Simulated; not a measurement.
Nudged elastic band run: Zn4CuAg4F12, charge +1

Input:

```yaml
crystal:
  lattice:
    - [-3.89, 3.89, 3.89]
    - [3.89, -3.89, 3.89]
    - [3.89, 3.89, -3.89]
  atoms:
    - { symbol: Zn, position: [0.49391844, 0.50011092, 0.49896605] }
    - { symbol: Ag, position: [-0.02006681, 0.00027004, -0.00752815] }
    - { symbol: F, position: [0.29226359, 0.24862698, 0.55335076] }
    - { symbol: F, position: [0.412642, 0.22642738, 0.1983071] }
    - { symbol: F, position: [0.19601681, 0.50200105, 0.30064118] }
    - { symbol: Zn, position: [-0.01357057, -0.00738077, 0.49894474] }
    - { symbol: Ag, position: [0.54960976, 0.50002904, 0.0617403] }
    - { symbol: F, position: [0.68735109, 0.77397551, 0.47372755] }
    - { symbol: F, position: [-0.04015, 0.77353431, 0.19841493] }
    - { symbol: F, position: [0.78615944, 0.09227375, 0.30071655] }
    - { symbol: Zn, position: [-0.01361402, 0.49961864, 0.00585124] }
    - { symbol: Ag, position: [0.47926676, 8.3e-07, 0.49145955] }
    - { symbol: F, position: [0.68742037, 0.22589881, -0.0742725] }
    - { symbol: F, position: [0.04366549, 0.24838799, 0.80733649] }
    - { symbol: F, position: [0.78603105, 0.49721078, 0.70581309] }
    - { symbol: Zn, position: [0.49381783, 0.00704293, 0.00584051] }
    - { symbol: Ag, position: [-0.0867953, 0.4998196, 0.42546961] }
    - { symbol: F, position: [0.29224597, 0.75100925, 0.05568994] }
    - { symbol: F, position: [0.54656856, 0.75124475, 0.80740844] }
    - { symbol: F, position: [0.19614075, -0.09264019, 0.70591671] }
    - { symbol: Cu, position: [0.23372169, 0.49978712, 0.7459634] }
total_charge: 1
basis:
  ecutwfc: 420.0
kpoints:
  mp_grid: { grid: [2, 2, 2] }
hamiltonian:
  xc: lda
scf:
  occupations: { method: gaussian, width: 0.02 }
  lower_state_search: "off"
neb:
  images: 7
  f_tol: 0.03
  initial_path: idpp
  max_iterations: 44
  final_atoms:
    - { symbol: Zn, position: [0.50798657, 0.50080502, 0.51292659] }
    - { symbol: Ag, position: [-6.388e-05, -0.05958928, -0.04688883] }
    - { symbol: F, position: [0.2519198, 0.19362772, 0.45684499] }
    - { symbol: F, position: [0.59419811, 0.2937189, 0.30501068] }
    - { symbol: F, position: [0.25188731, 0.44611722, 0.20643571] }
    - { symbol: Zn, position: [0.00076935, -0.00643524, 0.5128786] }
    - { symbol: Ag, position: [0.50086173, 0.50856469, 0.02075648] }
    - { symbol: F, position: [0.72761183, 0.80203657, 0.54085641] }
    - { symbol: F, position: [0.00024754, 0.69969073, 0.30453947] }
    - { symbol: F, position: [0.74919356, -0.05626536, 0.20677465] }
    - { symbol: Zn, position: [0.00019537, 0.50047067, 0.00460894] }
    - { symbol: Ag, position: [0.49957434, 0.00685588, 0.51942742] }
    - { symbol: F, position: [0.74871694, 0.19352995, -0.0464667] }
    - { symbol: F, position: [0.00112497, 0.29352024, 0.71141364] }
    - { symbol: F, position: [0.72666751, 0.52827356, 0.8139148] }
    - { symbol: Zn, position: [0.49304192, -0.00617292, 0.00539388] }
    - { symbol: Ag, position: [0.0007936, 0.57756065, 0.58902436] }
    - { symbol: F, position: [0.27359337, 0.80180499, 0.0866778] }
    - { symbol: F, position: [0.40735948, 0.69988438, 0.71192003] }
    - { symbol: F, position: [0.27339295, 0.07565372, 0.81450545] }
    - { symbol: Cu, position: [0.00045699, 0.25718167, 0.26858704] }
  order_check: true
```

Command:

```bash
$ dft run input.yaml --threads 2 --pin off --max-ram 5120MiB --backend cpu --events-out ev --progress --plain --runs-dir out
```

Output, in part (warnings, iteration lines):

```
NEB end point (image 0): max|allowed force component| = 8.136e-3 eV/Å (the criterion of neb.relax_end_points is 1.000e-2)
NEB end point (image 8): max|allowed force component| = 1.252e-2 eV/Å (the criterion of neb.relax_end_points is 1.000e-2)
NEB iter   1: max|band force component| = 5.117e0 eV/Å  barrier→ = 2.7189 eV  barrier← = 2.7185 eV  Δτ_max = 0.2000 Å  (174 SCF iters)
NEB iter   2: max|band force component| = 8.280e-1 eV/Å  barrier→ = 1.4930 eV  barrier← = 1.4926 eV  Δτ_max = 0.1409 Å  (126 SCF iters)
NEB iter   3: max|band force component| = 4.840e-1 eV/Å  barrier→ = 1.2006 eV  barrier← = 1.2002 eV  CI = image 4  Δτ_max = 0.1981 Å  (111 SCF iters)
NEB iter   4: max|band force component| = 1.020e0 eV/Å  barrier→ = 1.1940 eV  barrier← = 1.1936 eV  CI = image 4  Δτ_max = 0.1000 Å  (107 SCF iters)
NEB iter   5: max|band force component| = 3.629e-1 eV/Å  barrier→ = 1.0160 eV  barrier← = 1.0156 eV  CI = image 4  Δτ_max = 0.1988 Å  (91 SCF iters)
NEB iter   6: max|band force component| = 6.518e-1 eV/Å  barrier→ = 1.0011 eV  barrier← = 1.0007 eV  CI = image 4  Δτ_max = 0.0995 Å  (84 SCF iters)
NEB iter   7: max|band force component| = 2.139e-1 eV/Å  barrier→ = 0.9960 eV  barrier← = 0.9956 eV  CI = image 4  Δτ_max = 0.0361 Å  (85 SCF iters)
NEB iter   8: max|band force component| = 9.092e-2 eV/Å  barrier→ = 0.9865 eV  barrier← = 0.9861 eV  CI = image 4  Δτ_max = 0.0902 Å  (77 SCF iters)
[... lines left out ...]
NEB iter  44: max|band force component| = 4.450e-2 eV/Å  barrier→ = 0.6894 eV  barrier← = 0.6891 eV  CI = image 4  Δτ_max = 0.0131 Å  (50 SCF iters)
Error: NEB band did not converge after 44 iterations: max|band force component| = 4.45e-2 eV/Å (threshold 3.0e-2); raise `neb.max_iterations` in a new run, which can start from the last band evaluated (`neb.initial_path`, with `crystal.atoms` and `neb.final_atoms` set to its first and last images), …
```

It did not converge within its limit. The band didn't meet its force threshold, so its energies are provisional: the largest band force was still 0.04 eV/Å, and over the last iterations the top stayed at 0.69 eV. Limits of this set-up: coarse k mesh, a small cell, in which the defect meets its images, a typed lattice constant that wasn't relaxed here, charged cell in a uniform background, uncorrected.

Final band (atoms are numbered from 1 in the order of the input):

```csv
image,path coordinate (Å),energy (eV),Ag7–Ag17 (Å),Ag7–Cu21 (Å),F10–Ag17 (Å)
0,0.00,0.00,2.83,2.46,2.32
1,1.06,0.10,2.96,2.42,2.35
2,2.11,0.00,3.43,2.39,2.41
3,3.17,0.48,3.39,2.42,2.58
4,4.22,0.69,3.75,2.78,2.97
5,5.10,0.54,3.83,3.51,3.08
6,5.97,0.09,3.93,4.14,3.04
7,6.84,0.03,3.94,4.30,3.25
8,7.72,0.00,3.92,4.34,3.56
```

The run took 34 min on 2 threads of Intel(R) Xeon(R) CPU @ 2.80GHz (Skylake/Cascade Lake), with other jobs on the host, peak memory 1.6 GiB.
